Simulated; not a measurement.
# B: one candidate of a structure search

The task: take a trial cell of B to zero force and stress.

Program: an electronic-structure code. Level of theory: DFT PBE, scalar-relativistic, plane waves, PAW. These are calculated values, not measurements.

## 1. The system as given

The structure is orthorhombic, space group Cmcm (No. 63). The conventional cell has a = 5.110 Å, b = 5.528 Å, c = 4.799 Å, α = 90.00°, β = 90.00°, γ = 90.00°. B (site symmetry 1) has 4 B at 1.65 to 1.71 Å as nearest neighbours.

Coordinates:

```xyz
8
Lattice="2.5551 -2.7638 0.0000 2.5551 2.7638 0.0000 0.0000 0.0000 4.7993" Properties=species:S:1:pos:R:3 pbc="T T T"
B     4.2692    0.7434    2.0401
B     4.2692   -0.7434    4.4398
B     0.8410   -0.7434    4.4398
B     4.2692    0.7434    0.3595
B     0.8410   -0.7434    2.7591
B     0.8410    0.7434    2.0401
B     4.2692   -0.7434    2.7591
B     0.8410    0.7434    0.3595
```

Recipe of the guess: 4-connected net of one element (Cmcm, No. 63). Its size is a rough estimate.

## 2. A first look at the guess

input.yaml

```yaml
crystal:
  lattice:
    - [2.55508691, -2.76376991, 0.0]
    - [2.55508691, 2.76376991, 0.0]
    - [0.0, 0.0, 4.79927163]
  atoms:
    - { symbol: B, position: [0.70093066, 0.96992749, 0.42509121] }
    - { symbol: B, position: [0.96992749, 0.70093066, 0.92509121] }
    - { symbol: B, position: [0.29906934, 0.03007251, 0.92509121] }
    - { symbol: B, position: [0.70093066, 0.96992749, 0.07490879] }
    - { symbol: B, position: [0.29906934, 0.03007251, 0.57490879] }
    - { symbol: B, position: [0.03007251, 0.29906934, 0.42509121] }
    - { symbol: B, position: [0.96992749, 0.70093066, 0.57490879] }
    - { symbol: B, position: [0.03007251, 0.29906934, 0.07490879] }
basis:
  ecutwfc: 420
kpoints:
  mp_grid: { grid: [4, 4, 4] }
hamiltonian:
  xc: pbe
scf:
  occupations: { method: gaussian, width: 0.1 }
  lower_state_search: "off"
output:
  forces: true
  stress: true
  eigenvalues: true
```

On the command line:

```bash
> dft run input.yaml --threads 1 --pin off --max-ram 2560MiB --backend cpu --events-out ev --progress --plain --runs-dir out
```

What it wrote (excerpt; [...] marks lines left out):

```text
Warning: RAYON_NUM_THREADS=1 ignored (pool sized by the plan → 1); use --threads N
[...]
Pseudopotentials: kind: paw
Pseudopotential: B, paw, valence charge 3, recommended cutoff 420 eV (normal), B.paw
Functional definition: PBE
[...]
Crystal: 8 atoms, lattice volume = 67.782 Å³
Basis set: ecut = 420 eV, 1333 PW (Γ), exchange–correlation on 54×54×72 points (8 copies of the dense FFT grid, shifted against one another)
Bands: 20, of which v1, the nominal top of the filled ones, is band 12 counted from 1 (11 counted from 0)
Symmetry: 8 space group operations
Space group: Cmcm (ITA 63), of the structure as read, at distance tolerance 4.1e-5 Å
k-points: 21 of 64
[...]
  atom   3  B      1.64922088    -0.97061961     0.50635146
  atom   4  B     -1.64922088     0.97061961    -0.50635146
  atom   5  B      1.64922088    -0.97061961    -0.50635146
  atom   6  B      1.64922088     0.97061961     0.50635146
  atom   7  B     -1.64922088    -0.97061961    -0.50635146
  atom   8  B      1.64922088     0.97061961    -0.50635146
[...]
--- Stress (GPa, compression-positive) ---
       20.410563       0.000000       0.000000
        0.000000      20.986591       0.000000
        0.000000       0.000000      13.184341
  P = ⅓ Tr σ = 18.1938 GPa (181.938 kbar)
--- Band table (eV; the first three rows and the last of 21) ---
  k-point 0: bands = ["-7.5788", "-2.9308", "-2.9293", "0.7482", "1.0063", "1.0300", "2.4593", "4.3201", "4.4118", "4.5774", "4.6848", "5.3202", "5.4977", "5.7996", "7.6765", "9.5339", "11.7222", "14.2152", "14.4985", "14.5185"]
[...]
```

It took 1.8 s on 1 thread of Arm Neoverse V1, shared host; peak memory 0.3 GiB.

From the probe: pressure 18.2 GPa, largest force 1.98 eV/Å, gap on this mesh none (metal). A guess like this is first relaxed loosely on the coarse mesh.

## 3. Rough relaxation on the coarse mesh

input.yaml: that of step 2 with these lines changed.

```diff
@@ -27 +27,6 @@
   eigenvalues: true
+relax:
+  adjacent_minimum: "off"
+  f_tol: 0.04
+  max_steps: 70
+  cell: { stress_tol: 0.4 }
```

On the command line:

```bash
> dft run input.yaml --threads 1 --pin off --max-ram 2560MiB --backend cpu --events-out ev --progress --plain --runs-dir out
```

What it wrote:

```text
Warning: RAYON_NUM_THREADS=1 ignored (pool sized by the plan → 1); use --threads N
Engine: dft, aarch64-unknown-linux-gnu
Pseudopotentials: kind: paw
Pseudopotential: B, paw, valence charge 3, recommended cutoff 420 eV (normal), B.paw
Functional definition: PBE
  parameter kappa = 0.804
  parameter beta = 0.06672455060314922
  exchange = pbe_x(kappa = kappa, mu = beta*pi^2/3)
  correlation = pbe_c(beta = beta)
Crystal: 8 atoms, lattice volume = 67.782 Å³
Basis set: ecut = 420 eV, 1333 PW (Γ), exchange–correlation on 54×54×72 points (8 copies of the dense FFT grid, shifted against one another)
Bands: 20, of which v1, the nominal top of the filled ones, is band 12 counted from 1 (11 counted from 0)
Symmetry: 8 space group operations
Space group: Cmcm (ITA 63), of the structure as read, at distance tolerance 4.1e-5 Å
k-points: 21 of 64
Non-local potential: B, projectors of the file, l = 0: 2, l = 1: 2, l = 2: 1
PAW form: soft (Blöchl's): semilocal exchange-correlation on the pseudo side does not see the compensation charge
PAW one-centre angular grid: B, 110 points (default); XC on 64 Gauss nodes
Initial density: superposition of atomic densities (neutral atoms: chi_scale 0, normalization atom), corrected by the library's trained network
Initial wavefunctions: pseudopotential atomic-orbital guess
Functional: x = pbe(κ = 0.804, μ = 0.2195149727645171), c = pbe(β = 0.06672455060314922)
SCF iter   1: F=—  HF=-1239.379494 eV  |F-HF|=—  |Δ(HF+E_count)|=         —  Δρ=8.99e-3  dr2=3.61e-2  ethr=1.77e-3  ⟨swp⟩=6.0  Hψ=2350  notcnv=0  defer=1
preconditioner: auto → Kerker (q_TF=auto, 2.295 Å⁻¹)  [metal: Δε(μ)=0.013 eV  Ē_g=10.248 eV  σ=0.100 eV  W_gap=0.07  n_scr=16 (ndim 8)  ℏωp=22.1 eV  f_vac=0.000  D(μ)=3.97/eV (n_scr^D=36)]
SCF iter   2: F=—  HF=-1239.375691 eV  |F-HF|=—  |Δ(HF+E_count)|=   3.80e-3  Δρ=5.26e-3  dr2=1.26e-2  ethr=1.50e-4  ⟨swp⟩=1.0  Hψ=588  notcnv=0  defer=2
SCF iter   3: F=—  HF=-1239.373718 eV  |F-HF|=—  |Δ(HF+E_count)|=   1.97e-3  Δρ=4.52e-4  dr2=1.57e-4  ethr=5.25e-5  ⟨swp⟩=2.4  Hψ=610  notcnv=0  defer=2
SCF iter   4: F=—  HF=-1239.373773 eV  |F-HF|=—  |Δ(HF+E_count)|=   5.49e-5  Δρ=1.26e-4  dr2=2.07e-5  ethr=6.55e-7  ⟨swp⟩=2.8  Hψ=622  notcnv=0  defer=2
SCF iter   5: F=—  HF=-1239.373777 eV  |F-HF|=—  |Δ(HF+E_count)|=   4.77e-6  Δρ=4.69e-5  dr2=3.21e-6  ethr=8.61e-8  ⟨swp⟩=2.5  Hψ=595  notcnv=0  defer=2
SCF iter   6: F=-1239.373780 eV  HF=-1239.373780 eV  |F-HF|=6.50e-8  |Δ(HF+E_count)|=   2.17e-6  Δρ=9.55e-6  dr2=5.20e-8  ethr=4.17e-10  ⟨swp⟩=8.0  Hψ=2187  notcnv=0
SCF 1 converged in 6 iterations: F = -1239.373780 eV  dr2 = 5.20e-8
relax step   1: F+E_penalty+E_count = -1239.37377966 eV  Δ(F+E_penalty+E_count) = +0.000e0 eV  max|allowed force component| = 1.649e0 eV/Å  Δτ_max = 0.0000 Å  P = +18.194 GPa  Ω = 67.782 Å³  (6 SCF iters, dr2 threshold 1.00e-7 eV, accepted)
Crystal: 8 atoms, lattice volume = 69.962 Å³
Basis set: ecut = 420 eV, 1369 PW (Γ), exchange–correlation on 54×54×72 points (8 copies of the dense FFT grid, shifted against one another)
Initial density: handed on by an earlier stage of this run
Initial wavefunctions: those handed on with the density
iter 1 solved again at ethr=5.04e-4 eV; its pass at ethr=3.10e-3 eV (dr2=1.21e-1 eV) is discarded
SCF iter   1: F=—  HF=-1240.012976 eV  |F-HF|=—  |Δ(HF+E_count)|=         —  Δρ=1.07e-2  dr2=1.18e-1  ethr=5.04e-4  ⟨swp⟩=1.1  Hψ=2676  notcnv=0
preconditioner: auto → Kerker (q_TF=auto, 2.283 Å⁻¹)  [metal: Δε(μ)=0.037 eV  Ē_g=9.988 eV  σ=0.100 eV  W_gap=0.20  n_scr=16 (ndim 8)  ℏωp=21.7 eV  f_vac=0.000  D(μ)=2.30/eV (n_scr^D=16)]
SCF iter   2: F=—  HF=-1239.986733 eV  |F-HF|=—  |Δ(HF+E_count)|=   2.62e-2  Δρ=5.96e-3  dr2=3.99e-2  ethr=4.91e-4  ⟨swp⟩=1.0  Hψ=420  notcnv=0
SCF iter   3: F=—  HF=-1239.973560 eV  |F-HF|=—  |Δ(HF+E_count)|=   1.32e-2  Δρ=9.79e-4  dr2=1.18e-3  ethr=1.66e-4  ⟨swp⟩=2.7  Hψ=667  notcnv=0
SCF iter   4: F=—  HF=-1239.973718 eV  |F-HF|=—  |Δ(HF+E_count)|=   1.58e-4  Δρ=2.31e-4  dr2=3.61e-5  ethr=4.91e-6  ⟨swp⟩=2.8  Hψ=718  notcnv=0
SCF iter   5: F=—  HF=-1239.973764 eV  |F-HF|=—  |Δ(HF+E_count)|=   4.58e-5  Δρ=7.06e-5  dr2=5.76e-6  ethr=1.51e-7  ⟨swp⟩=2.0  Hψ=613  notcnv=0
SCF iter   6: F=-1239.973772 eV  HF=-1239.973772 eV  |F-HF|=1.40e-7  |Δ(HF+E_count)|=   7.95e-6  Δρ=1.41e-5  dr2=1.76e-7  ethr=3.33e-9  ⟨swp⟩=4.2  Hψ=2061  notcnv=0
SCF 2 converged in 6 iterations: F = -1239.973772 eV  dr2 = 1.76e-7
relax step   2: F+E_penalty+E_count = -1239.97377233 eV  Δ(F+E_penalty+E_count) = -6.000e-1 eV  max|allowed force component| = 1.173e0 eV/Å  Δτ_max = 0.0382 Å  P = +8.380 GPa  Ω = 69.962 Å³  energy of the carried Pulay correction = -4.303e-3 eV  (6 SCF iters, dr2 threshold 8.00e-7 eV, accepted)
Crystal: 8 atoms, lattice volume = 71.620 Å³
Basis set: ecut = 420 eV, 1401 PW (Γ), exchange–correlation on 54×54×72 points (8 copies of the dense FFT grid, shifted against one another)
iter 1 solved again at ethr=9.06e-4 eV; its pass at ethr=3.10e-3 eV (dr2=2.17e-1 eV) is discarded
SCF iter   1: F=—  HF=-1240.470200 eV  |F-HF|=—  |Δ(HF+E_count)|=         —  Δρ=1.59e-2  dr2=2.13e-1  ethr=9.06e-4  ⟨swp⟩=1.1  Hψ=2711  notcnv=0
preconditioner: auto → none  [insulator: Δε(μ)=0.189 eV  Ē_g=9.730 eV  σ=0.100 eV  W_gap=0.58  n_scr=16 (ndim 8)  ℏωp=21.5 eV  f_vac=0.000  D(μ)=1.32/eV (n_scr^D=6)  ε∞_Penn≈5.9]
SCF iter   2: F=—  HF=-1240.400402 eV  |F-HF|=—  |Δ(HF+E_count)|=   6.98e-2  Δρ=4.66e-3  dr2=8.08e-3  ethr=8.89e-4  ⟨swp⟩=2.4  Hψ=777  notcnv=0
SCF iter   3: F=—  HF=-1240.400237 eV  |F-HF|=—  |Δ(HF+E_count)|=   1.65e-4  Δρ=1.92e-3  dr2=1.19e-3  ethr=3.37e-5  ⟨swp⟩=1.2  Hψ=496  notcnv=0
SCF iter   4: F=—  HF=-1240.400463 eV  |F-HF|=—  |Δ(HF+E_count)|=   2.26e-4  Δρ=2.05e-4  dr2=1.39e-5  ethr=4.96e-6  ⟨swp⟩=1.7  Hψ=553  notcnv=0
SCF iter   5: F=—  HF=-1240.400472 eV  |F-HF|=—  |Δ(HF+E_count)|=   8.35e-6  Δρ=3.50e-5  dr2=5.47e-7  ethr=5.80e-8  ⟨swp⟩=2.4  Hψ=657  notcnv=0
SCF iter   6: F=-1240.400472 eV  HF=-1240.400472 eV  |F-HF|=3.14e-9  |Δ(HF+E_count)|=   1.80e-7  Δρ=5.41e-6  dr2=1.56e-8  ethr=2.28e-9  ⟨swp⟩=4.1  Hψ=1976  notcnv=0
the search or the solves at the SCF's close seem to have found levels that the self-consistency loop had missed (the run counts 1). By its estimate they hold under 1e-12 electrons; where the run keeps them, the occupations were computed again with them
SCF 3 converged in 6 iterations: F = -1240.400472 eV  dr2 = 1.56e-8
relax step   3: F+E_penalty+E_count = -1240.40047170 eV  Δ(F+E_penalty+E_count) = -4.267e-1 eV  max|allowed force component| = 4.183e-1 eV/Å  Δτ_max = 0.0594 Å  P = +0.347 GPa  Ω = 71.620 Å³  energy of the carried Pulay correction = -7.484e-3 eV  (6 SCF iters, dr2 threshold 8.00e-7 eV, accepted)
[... from here on, the SCF cycles and remarks between the steps are left out ...]
relax step   4: F+E_penalty+E_count = -1240.48325972 eV  Δ(F+E_penalty+E_count) = -8.279e-2 eV  max|allowed force component| = 2.473e-1 eV/Å  Δτ_max = 0.0351 Å  P = +0.095 GPa  Ω = 71.241 Å³  energy of the carried Pulay correction = -6.764e-3 eV  (6 SCF iters, dr2 threshold 8.00e-7 eV, accepted)
relax step   5: F+E_penalty+E_count = -1240.52036947 eV  Δ(F+E_penalty+E_count) = -3.711e-2 eV  max|allowed force component| = 8.238e-2 eV/Å  Δτ_max = 0.0395 Å  P = -0.094 GPa  Ω = 70.229 Å³  energy of the carried Pulay correction = -4.820e-3 eV  (6 SCF iters, dr2 threshold 8.00e-7 eV, accepted)
relax step   6: F+E_penalty+E_count = -1240.51645796 eV  Δ(F+E_penalty+E_count) = +3.912e-3 eV  max|allowed force component| = 7.858e-2 eV/Å  Δτ_max = 0.0316 Å  P = -0.201 GPa  Ω = 69.533 Å³  energy of the carried Pulay correction = -3.467e-3 eV  (6 SCF iters, dr2 threshold 8.00e-7 eV, rejected (line search))
relax step   7: F+E_penalty+E_count = -1240.52416586 eV  Δ(F+E_penalty+E_count) = -3.796e-3 eV  max|allowed force component| = 1.463e-2 eV/Å  Δτ_max = 0.0113 Å  P = -0.090 GPa  Ω = 70.069 Å³  energy of the carried Pulay correction = -4.509e-3 eV  (6 SCF iters, accepted)
relax step   8: F+E_penalty+E_count = -1240.52461299 eV  Δ(F+E_penalty+E_count) = -4.471e-4 eV  max|allowed force component| = 4.091e-3 eV/Å  Δτ_max = 0.0010 Å  P = +0.036 GPa  Ω = 69.945 Å³  energy of the carried Pulay correction = -4.269e-3 eV  (6 SCF iters, dr2 threshold 6.43e-7 eV, accepted)
relax step   9: F+E_penalty+E_count = -1240.54413522 eV  Δ(F+E_penalty+E_count) = -1.952e-2 eV  max|allowed force component| = 3.429e-3 eV/Å  Δτ_max = 0.0000 Å  P = +0.281 GPa  Ω = 69.945 Å³  stress off target by 8.09e-1 GPa  SCF on the basis re-selected at this cell (its energy is not comparable with the rows above)  (6 SCF iters)
relax step  10: F+E_penalty+E_count = -1240.54427957 eV  Δ(F+E_penalty+E_count) = -1.443e-4 eV  max|allowed force component| = 6.749e-3 eV/Å  Δτ_max = 0.0018 Å  P = -0.072 GPa  Ω = 69.992 Å³  energy of the carried Pulay correction = -1.400e-4 eV  (6 SCF iters, dr2 threshold 8.00e-7 eV, accepted)
iter 1 solved again at ethr=1.43e-8 eV; its pass at ethr=3.10e-3 eV (dr2=3.44e-6 eV) is discarded
SCF iter   1: F=—  HF=-1240.544390 eV  |F-HF|=—  |Δ(HF+E_count)|=         —  Δρ=8.16e-6  dr2=4.02e-9  ethr=1.43e-8  ⟨swp⟩=3.5  Hψ=3472  notcnv=0
preconditioner: auto → none  [insulator: Δε(μ)=0.109 eV  Ē_g=9.664 eV  σ=0.100 eV  W_gap=0.54  n_scr=16 (ndim 8)  ℏωp=21.7 eV  f_vac=0.000  D(μ)=1.63/eV (n_scr^D=6)  ε∞_Penn≈6.1]
iter 2 did not close the SCF: its close was put off for the readings that it lacked (scf_convergence_deferred on its scf_iter line)
SCF iter   2: F=-1240.544391 eV  HF=-1240.544391 eV  |F-HF|=1.94e-8  |Δ(HF+E_count)|=   1.24e-6  Δρ=4.27e-6  dr2=1.27e-9  ethr=1.67e-11  ⟨swp⟩=2.1  Hψ=680  notcnv=0
iter 3 did not close the SCF: its close was put off for the readings that it lacked (scf_convergence_deferred on its scf_iter line)
SCF iter   3: F=-1240.544391 eV  HF=-1240.544391 eV  |F-HF|=1.33e-10  |Δ(HF+E_count)|=   1.97e-8  Δρ=6.38e-7  dr2=2.86e-10  ethr=5.30e-12  ⟨swp⟩=2.0  Hψ=671  notcnv=0
iter 4 did not close the SCF: its close was put off for the readings that it lacked (scf_convergence_deferred on its scf_iter line)
SCF iter   4: F=-1240.544391 eV  HF=-1240.544391 eV  |F-HF|=5.23e-12  |Δ(HF+E_count)|=  4.32e-11  Δρ=1.93e-7  dr2=1.75e-11  ethr=1.19e-12  ⟨swp⟩=2.0  Hψ=643  notcnv=0
iter 5 did not close the SCF: its close was put off for the readings that it lacked (scf_convergence_deferred on its scf_iter line)
SCF iter   5: F=-1240.544391 eV  HF=-1240.544391 eV  |F-HF|=9.09e-13  |Δ(HF+E_count)|=  1.59e-12  Δρ=8.47e-8  dr2=3.01e-12  ethr=1.00e-12  ⟨swp⟩=1.0  Hψ=420  notcnv=0
SCF iter   6: F=-1240.544391 eV  HF=-1240.544391 eV  |F-HF|=4.55e-13  |Δ(HF+E_count)|=    0.00e0  Δρ=2.67e-8  dr2=2.36e-13  ethr=1.00e-12  ⟨swp⟩=1.4  Hψ=1030  notcnv=0
SCF 11 converged in 6 iterations: F = -1240.544391 eV  dr2 = 2.36e-13
relax step  11: F+E_penalty+E_count = -1240.54439138 eV  Δ(F+E_penalty+E_count) = -1.118e-4 eV  max|allowed force component| = 6.747e-3 eV/Å  Δτ_max = 0.0000 Å  P = -0.071 GPa  Ω = 69.992 Å³  stress off target by 3.05e-1 GPa  SCF on the basis re-selected at this cell (its energy is not comparable with the rows above)  (6 SCF iters)
basis re-selected at this cell: Δ(F+E_penalty+E_count) = -1.118e-4 eV, ΔP = +0.001 GPa vs the last step (what re-selecting the basis moved, of the pressure what is left beyond the Pulay correction that the steps carried, after the strain that the cell walked since its last selection, with what the two solves' SCF thresholds leave and, on support functions, any second-order correction that the steps lacked; it is no measure of the basis error at this ecutwfc). This SCF's stress stands 3.05e-1 GPa from its target on what of the cell is left free (relax.cell.stress_tol is 4.00e-1 GPa) and its largest allowed force component is 6.75e-3 eV/Å (relax.f_tol is 4.00e-2 eV/Å): within both
SCF converged after 6 iterations
Free energy (F): -1240.544391 eV
Harris-Foulkes:  -1240.544391 eV  (|F-HF|=4.55e-13)
Internal energy: -1240.536245 eV  (E = F + TS)
E sigma→0 (E₀):  -1240.540318 eV
Entropy (-TS):   -0.008146 eV (-1.018 meV/atom)
Fermi energy:    6.373975 eV
--- Per-component energies (eV) ---
  E_band       = 28.969190
  E_kinetic    = 367.186851
  E_local      = -233.108162  (includes V_loc(G=0)·N_el)
  E_nonlocal   = 102.329462
  E_hartree    = 54.582261
  E_xc         = -249.590320
  E_vxc        = -295.093369  (∫ρ·V_xc dr)
  E_paw        = -628.873430  (= ΣΔE_a)
  E_vpaw       = -21.510096  (= ΣTr[D̂ρ^β])
  E_aug_tail   = -0.000018  (compensation charges beyond the density's cutoff)
  E_ewald      = -653.062888
  E_smearing   = -0.008146  (= −TS)
  E_closure    = 0.000000  (closes the sum)
  Σ components = -1240.544391   (vs F -1240.544391, Δ=0.00e0)
--- Forces (eV/Å), atoms counted from 1 ---
  atom   1  B     -0.00435791    -0.00206385     0.00674743
  atom   2  B     -0.00435791     0.00206385     0.00674743
  atom   3  B      0.00435791     0.00206385     0.00674743
  atom   4  B     -0.00435791    -0.00206385    -0.00674743
  atom   5  B      0.00435791     0.00206385    -0.00674743
  atom   6  B      0.00435791    -0.00206385     0.00674743
  atom   7  B     -0.00435791     0.00206385    -0.00674743
  atom   8  B      0.00435791    -0.00206385    -0.00674743
  max |Σ_I F_I| component: 1.56e-17 eV/Å
--- Stress (GPa, compression-positive) ---
        0.049284       0.000000      -0.000000
        0.000000      -0.304798      -0.000000
       -0.000000      -0.000000       0.041225
  P = ⅓ Tr σ = -0.0714 GPa (-0.714 kbar)
--- Band table (eV; the first three rows and the last of 21) ---
  k-point 0: bands = ["-6.9399", "-2.2623", "-1.7011", "0.5100", "0.7568", "1.4592", "2.7083", "4.2585", "4.4988", "4.5024", "4.5662", "5.3027", "5.5823", "6.1366", "7.6534", "8.4279", "11.1172", "13.2027", "13.3482", "13.7359"]
  k-point 1: bands = ["-6.6206", "-4.1132", "0.5128", "0.7854", "1.0322", "1.7513", "2.9749", "3.0182", "3.2340", "4.0098", "4.1448", "5.9701", "6.6663", "6.8650", "7.0510", "7.8267", "11.3986", "13.0479", "13.4447", "14.6306"]
  k-point 2: bands = ["-5.6694", "-5.6694", "1.5122", "1.5122", "2.0167", "2.0167", "2.4259", "2.4259", "2.8946", "2.8946", "4.7990", "4.7990", "6.8065", "6.8065", "7.6243", "7.6243", "12.1303", "12.1303", "14.1496", "14.1496"]
  k-point 20: bands = ["-3.6187", "-3.6187", "-2.0823", "-2.0823", "-0.8237", "-0.8237", "1.8980", "1.8980", "4.7124", "4.7124", "6.4765", "6.4765", "7.3596", "7.3596", "10.1378", "10.1378", "13.4054", "13.4054", "15.3276", "15.3276"]
--- Relaxed structure (9 steps of the walk, 8 accepted, 2 SCFs on fresh bases) ---
  F+E_penalty+E_count = -1240.54439138 eV   max|allowed force component| = 6.747e-3 eV/Å   (the final SCF, on the basis selected at the relaxed cell)
  cell:  # Å, volume = 69.9915 Å³
    - [2.4034936067801667, -3.0453207814923746, 0.0]
    - [2.4034936067801667, 3.0453207814923746, 0.0]
    - [0.0, 0.0, 4.781228645260249]
  atoms:
    - { symbol: B, position: [0.6733333847927075, 0.9317525051903311, 0.4356441199489365] }
    - { symbol: B, position: [0.9317525051903311, 0.6733333847927075, 0.9356441199489365] }
    - { symbol: B, position: [0.32666661520729257, 0.06824749480966888, 0.9356441199489365] }
    - { symbol: B, position: [0.6733333847927075, 0.9317525051903311, 0.06435588005106356] }
    - { symbol: B, position: [0.32666661520729257, 0.06824749480966888, 0.5643558800510635] }
    - { symbol: B, position: [0.06824749480966888, 0.32666661520729257, 0.4356441199489365] }
    - { symbol: B, position: [0.9317525051903311, 0.6733333847927075, 0.5643558800510635] }
    - { symbol: B, position: [0.06824749480966888, 0.32666661520729257, 0.06435588005106356] }
```

It took 22 s on 1 thread of Arm Neoverse V1, shared host; peak memory 0.31 GiB.

Step by step:

```
step  E - E(step 1) (eV/cell)  largest force component (eV/Å)  pressure (GPa)  volume (Å³)
   1                   0.0000                          1.6492           18.19        67.78
   2                  -0.6000                          1.1732            8.38        69.96
   3                  -1.0267                          0.4183            0.35        71.62
   4                  -1.1095                          0.2473            0.10        71.24
   5                  -1.1466                          0.0824           -0.09        70.23
   6                  -1.1427                          0.0786           -0.20        69.53
   7                  -1.1504                          0.0146           -0.09        70.07
   8                  -1.1508                          0.0041            0.04        69.95
   9                  -1.1704                          0.0034            0.28        69.95
  10                  -1.1705                          0.0067           -0.07        69.99
  11                  -1.1706                          0.0067           -0.07        69.99
```

Step 1 is the start. Steps 9, 11 each repeat the geometry before them on a plane-wave basis chosen anew, so the energy can jump there without any move. Step 6 was tried and not accepted.

Lengths and angles in the start's conventional setting:

|  | before | after | change |
| --- | --- | --- | --- |
| a (Å) | 5.110 | 4.807 | -5.9 % |
| b (Å) | 5.528 | 6.091 | +10.2 % |
| c (Å) | 4.799 | 4.781 | -0.4 % |
| volume (Å³/atom) | 8.47 | 8.75 | +3.3 % |
| shortest distance (Å) | 1.652 | 1.673 | +1.3 % |
| space group (0.01 Å) | Cmcm | Cmcm | same |

Forces and stress were held to the start's 8 operations: a distortion of lower symmetry was not tested.

[end of part 1 of 3]
